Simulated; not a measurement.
# N₂ on a NbAl₃(110) slab cut from the I4/mmm phase: a line through a two-coordinate scan

How does the energy of N₂ on a NbAl₃(110) slab cut from the I4/mmm phase (8 atoms of substrate and one adsorbate in a 1 × 1 cell) vary with distance N9-N10, at height of the N2 axis above the plane of Al7 = 1.44 Å?

Computed with an electronic-structure code (DFT PBE, scalar-relativistic, plane waves, PAW, unless a step's input says otherwise).

11 further runs of the same task are left out: 11 set aside as unsound or not needed.

## Step 1: Starting point

The structure is triclinic, space group P1 (No. 1). The conventional cell has a = 5.105 Å, b = 5.105 Å, c = 22.182 Å, α = 90.00°, β = 90.00°, γ = 115.50°. Around Al (site symmetry 1) lie 5 Al at 2.72 to 2.89 Å and 2 Nb at 2.89 Å. Around Al (site symmetry 1) lie 3 Nb at 2.65 to 2.72 Å and 8 Al at 2.89 to 2.94 Å. Around Nb (site symmetry 1) lie 11 Al at 2.72 to 2.94 Å. Al (site symmetry 1) has 7 Al at 2.72 to 2.94 Å and 4 Nb at 2.82 to 2.94 Å and 1 N at 3.03 Å as nearest neighbours. Nb (site symmetry 1) is surrounded by 1 N at 2.38 Å and 7 Al at 2.65 to 2.82 Å. Only part of the 10 independent sites is listed.

As a file:

```
Al Nb N
1.0
     5.10504    0.00000    0.00000
     2.19795    4.60766    0.00000
     0.00000    0.00000   22.18183
Al Nb N
6 2 2
Cartesian
  2.5525 0.0000 4.0000
  1.0990 2.3038 4.0000
  0.0000 0.0000 5.3620
  1.0990 2.3038 6.8260
  2.5525 0.0000 6.8260
  3.6515 2.3038 8.1818
  3.6515 2.3038 5.3620
  0.0000 0.0000 8.0146
  1.3257 1.1519 9.6218
  2.3257 1.1519 9.6218
```

This is the geometry of the first run shown, built on a cell relaxed beforehand with the same method.

## Step 2: Plan of the line

Atoms count from 1 in the order of the input.

N2 lies flat over one site of a rigid substrate while its bond length and height are varied.

- distance N9-N10: 8 values from 1.000 to 3.000 Å
- height of the N2 axis above the plane of Al7: 8 values from 0.80 to 3.60 Å

Nothing else is relaxed. Points are written as (first, second).

## Step 3: Point (1.000 Å, 1.44 Å)

The cell repeats along c, and a dipole correction in the vacuum removes the field between the copies.

Input file input.yaml:

```yaml
crystal:
  lattice:
    - [5.105044342, 0.0, 0.0]
    - [2.1979512388, 4.6076553783, 0.0]
    - [0.0, 0.0, 22.1818332812]
  atoms:
    - { symbol: Al, position: [0.5, 0.0, 0.1803277461] }
    - { symbol: Al, position: [0.0, 0.5, 0.1803277461] }
    - { symbol: Al, position: [0.0, 0.0, 0.2417303516] }
    - { symbol: Nb, position: [0.5, 0.5, 0.2417303516] }
    - { symbol: Al, position: [0.0, 0.5, 0.3077292631] }
    - { symbol: Al, position: [0.5, 0.0, 0.3077292631] }
    - { symbol: Al, position: [0.5, 0.5, 0.3688528886] }
    - { symbol: Nb, position: [0.0, 0.0, 0.3613157758] }
    - { symbol: "N", position: [0.1520576578, 0.25, 0.4337708772] }
    - { symbol: "N", position: [0.3479423422, 0.25, 0.4337708772] }
basis:
  ecutwfc: 420
kpoints:
  mp_grid: { grid: [6, 6, 1] }
hamiltonian:
  xc: pbe
scf:
  occupations: { method: gaussian, width: 0.1 }
output:
  forces: true
  eigenvalues: true
efield:
  axis: 3
  dipole_correction: true
  ramp_width: 0.04
```

Started as:

```
$ dft run input.yaml --threads 1 --pin off --max-ram 3072MiB --backend cpu --events-out ev --progress --plain --runs-dir out
```

The log of the run (excerpt; [...] marks lines left out):

```text
Warning: RAYON_NUM_THREADS=1 ignored (pool sized by the plan → 1); use --threads N
[...]
Pseudopotentials: kind: paw
Pseudopotential: Al, paw, valence charge 3, recommended cutoff 420 eV (normal), Al.paw
Pseudopotential: Nb, paw, valence charge 13, recommended cutoff 420 eV (normal), Nb.paw
Pseudopotential: N, paw, valence charge 5, recommended cutoff 420 eV (normal), N.paw
Functional definition: PBE
[...]
Crystal: 10 atoms, lattice volume = 521.767 Å³
Basis set: ecut = 420 eV, 10217 PW (Γ), exchange–correlation on 72×72×300 points (8 copies of the dense FFT grid, shifted against one another)
Bands: 37, of which v1, the nominal top of the filled ones, is band 27 counted from 1 (26 counted from 0)
Symmetry: 1 space group operations
Space group: P1 (ITA 1), of the structure as read, at distance tolerance 8.1e-5 Å
k-points: 20 of 36 (time reversal used)
[...]
SCF iter   1: F=—  HF=-13093.086840 eV  |F-HF|=—  |Δ(HF+E_count)|=         —  Δρ=7.67e-3  dr2=8.87e-1  ethr=1.77e-3  p=0.016 e·Å  D=5.63e-3 V/Å  ΔV_dip=-0.12 eV  dr2_dipole=3.44e-3  V_vac-E_F(+/−)=4.11/4.24 eV  ⟨swp⟩=9.2  Hψ=4088  notcnv=0
[...]
SCF iter   9: F=-13092.971606 eV  HF=-13092.971606 eV  |F-HF|=9.70e-8  |Δ(HF+E_count)|=   5.49e-7  Δρ=2.43e-6  dr2=5.39e-8  ethr=1.85e-10  p=0.101 e·Å  D=3.50e-2 V/Å  ΔV_dip=-0.78 eV  dr2_dipole=7.54e-9  V_vac-E_F(+/−)=3.28/4.06 eV  ⟨swp⟩=18.7  Hψ=4249  notcnv=0
[...]
SCF converged after 9 iterations
Free energy (F): -13092.971606 eV
[...]
E sigma→0 (E₀):  -13092.957225 eV
Entropy (-TS):   -0.028762 eV (-2.876 meV/atom)
Fermi energy:    0.356582 eV
Dipole field:    D = 0.034931 V/Å  (p = 0.100722 e·Å, saw-weighted, corrected)
Work function:   Φ+ = 3.2847 eV   Φ− = 4.0595 eV
Levels:          The Fermi level and band energies are counted from a zero that moves with the ramp; work functions are not
[...]
--- Forces (eV/Å), atoms counted from 1 ---
  atom   1  Al     0.00716088    -0.02690981     0.90100488
  atom   2  Al    -0.01656770     0.01000447     0.85995624
  atom   3  Al     0.04346283     0.04779933    -0.98884963
  atom   4  Nb    -0.05690658    -0.03449577    -0.88769542
  atom   5  Al    -0.22816046     0.12159843    -0.34377244
  atom   6  Al     0.02079050    -0.28050175    -0.40635367
  atom   7  Al     0.31754907     0.86098560    -0.53265311
  atom   8  Nb     0.48318757     0.25993846    -0.09694306
[...]
--- Band table (eV; the first three rows and the last of 20) ---
[...]
```

Run time: 30 s. Hardware: 1 thread of Arm Neoverse V2, shared host; peak memory 0.69 GiB.

This gives work function 3.28 eV (top face), 4.06 eV (bottom face); dipole along +c 0.101 e·Å per cell.

## Step 4: Grid point (1.100 Å, 1.44 Å)

input.yaml, as its differences from that of step 3:

```diff
@@ -14,4 +14,4 @@
     - { symbol: Nb, position: [0.0, 0.0, 0.3613157758] }
-    - { symbol: "N", position: [0.1520576578, 0.25, 0.4337708772] }
-    - { symbol: "N", position: [0.3479423422, 0.25, 0.4337708772] }
+    - { symbol: "N", position: [0.1422634236, 0.25, 0.4337708772] }
+    - { symbol: "N", position: [0.3577365764, 0.25, 0.4337708772] }
 basis:
```

Started as:

```
$ dft run input.yaml --threads 1 --pin off --max-ram 3072MiB --backend cpu --events-out ev --progress --plain --runs-dir out
```

The log of the run (excerpt; [...] marks lines left out):

```text
[...]
SCF converged after 9 iterations
Free energy (F): -13094.342502 eV
[...]
E sigma→0 (E₀):  -13094.327300 eV
Entropy (-TS):   -0.030405 eV (-3.040 meV/atom)
Fermi energy:    0.167701 eV
Dipole field:    D = 0.009458 V/Å  (p = 0.027272 e·Å, saw-weighted, corrected)
Work function:   Φ+ = 3.8284 eV   Φ− = 4.0382 eV
Levels:          The Fermi level and band energies are counted from a zero that moves with the ramp; work functions are not
[...]
--- Forces (eV/Å), atoms counted from 1 ---
  atom   1  Al     0.01023565    -0.03009257     0.89653684
  atom   2  Al    -0.01102843     0.01478489     0.85440298
  atom   3  Al     0.05948142     0.05310612    -1.02373330
  atom   4  Nb    -0.08150969    -0.03457561    -0.79746486
  atom   5  Al    -0.24145021     0.07761446    -0.33406792
  atom   6  Al     0.01221700    -0.25324098    -0.35619856
  atom   7  Al     0.07804420     0.62176384    -0.31475799
  atom   8  Nb     0.62119632     0.45229109     0.22977995
[...]
--- Band table (eV; the first three rows and the last of 20) ---
[...]
```

Run time: 28 s. Hardware: 1 thread of Arm Neoverse V2, shared host; peak memory 0.68 GiB.

From the log: work function 3.83 eV (top face), 4.04 eV (bottom face); dipole along +c 0.027 e·Å per cell.

## Step 5: Point (1.269 Å, 1.44 Å)

input.yaml, as its differences from that of step 4:

```diff
@@ -14,4 +14,4 @@
     - { symbol: Nb, position: [0.0, 0.0, 0.3613157758] }
-    - { symbol: "N", position: [0.1422634236, 0.25, 0.4337708772] }
-    - { symbol: "N", position: [0.3577365764, 0.25, 0.4337708772] }
+    - { symbol: "N", position: [0.1257111677, 0.25, 0.4337708772] }
+    - { symbol: "N", position: [0.3742888323, 0.25, 0.4337708772] }
 basis:
```

Started as:

```
$ dft run input.yaml --threads 1 --pin off --max-ram 3072MiB --backend cpu --events-out ev --progress --plain --runs-dir out
```

The log of the run (excerpt; [...] marks lines left out):

```text
[...]
SCF converged after 9 iterations
Free energy (F): -13094.084708 eV
[...]
E sigma→0 (E₀):  -13094.067341 eV
Entropy (-TS):   -0.034735 eV (-3.473 meV/atom)
Fermi energy:    -0.172994 eV
Dipole field:    D = -0.035295 V/Å  (p = -0.101771 e·Å, saw-weighted, corrected)
Work function:   Φ+ = 4.7915 eV   Φ− = 4.0086 eV
Levels:          The Fermi level and band energies are counted from a zero that moves with the ramp; work functions are not
[...]
--- Forces (eV/Å), atoms counted from 1 ---
  atom   1  Al     0.02029228    -0.03015705     0.87275330
  atom   2  Al     0.00733369     0.02487596     0.83937591
  atom   3  Al     0.08055019     0.05484120    -1.07872097
  atom   4  Nb    -0.13432373    -0.04583143    -0.58579111
  atom   5  Al    -0.24730781    -0.01127223    -0.30718125
  atom   6  Al    -0.01445954    -0.19907465    -0.24238487
  atom   7  Al    -0.30841098     0.17880171     0.12214099
  atom   8  Nb     0.83017602     0.79883572     0.84644413
[...]
--- Band table (eV; the first three rows and the last of 20) ---
[...]
```

Wall time 29 s (1 thread of Arm Neoverse V2, shared host); peak memory 0.68 GiB.

Read from this run: work function 4.79 eV (top face), 4.01 eV (bottom face); dipole along +c -0.102 e·Å per cell.

## Step 6: The run at (1.845 Å, 1.44 Å)

input.yaml, as its differences from that of step 5:

```diff
@@ -14,4 +14,4 @@
     - { symbol: Nb, position: [0.0, 0.0, 0.3613157758] }
-    - { symbol: "N", position: [0.1257111677, 0.25, 0.4337708772] }
-    - { symbol: "N", position: [0.3742888323, 0.25, 0.4337708772] }
+    - { symbol: "N", position: [0.0692963786, 0.25, 0.4337708772] }
+    - { symbol: "N", position: [0.4307036214, 0.25, 0.4337708772] }
 basis:
```

Started as:

```
$ dft run input.yaml --threads 1 --pin off --max-ram 3072MiB --backend cpu --events-out ev --progress --plain --runs-dir out
```

The log of the run (excerpt; [...] marks lines left out):

```text
[...]
SCF converged after 8 iterations
Free energy (F): -13090.805388 eV
[...]
E sigma→0 (E₀):  -13090.785594 eV
Entropy (-TS):   -0.039589 eV (-3.959 meV/atom)
Fermi energy:    -0.901174 eV
Dipole field:    D = -0.120026 V/Å  (p = -0.346090 e·Å, saw-weighted, corrected)
Work function:   Φ+ = 6.6958 eV   Φ− = 4.0334 eV
Levels:          The Fermi level and band energies are counted from a zero that moves with the ramp; work functions are not
[...]
--- Forces (eV/Å), atoms counted from 1 ---
  atom   1  Al     0.03567921    -0.04017827     0.76396883
  atom   2  Al     0.02016632     0.04966668     0.71325735
  atom   3  Al     0.16813722     0.05470388    -1.27428164
  atom   4  Nb    -0.17760324    -0.11233821     0.07234595
  atom   5  Al    -0.17040569    -0.21300765    -0.19058373
  atom   6  Al    -0.11702458    -0.05115426     0.06847820
  atom   7  Al    -0.63120252    -0.55576805     1.18575424
  atom   8  Nb     0.98908750     1.61029987     2.49267260
[...]
--- Band table (eV; the first three rows and the last of 20) ---
[...]
```

Run time: 27 s. Hardware: 1 thread of Arm Neoverse V2, shared host; peak memory 0.68 GiB.

Read from this run: work function 6.70 eV (top face), 4.03 eV (bottom face); dipole along +c -0.346 e·Å per cell.

(Continued in part 2 of 2.)
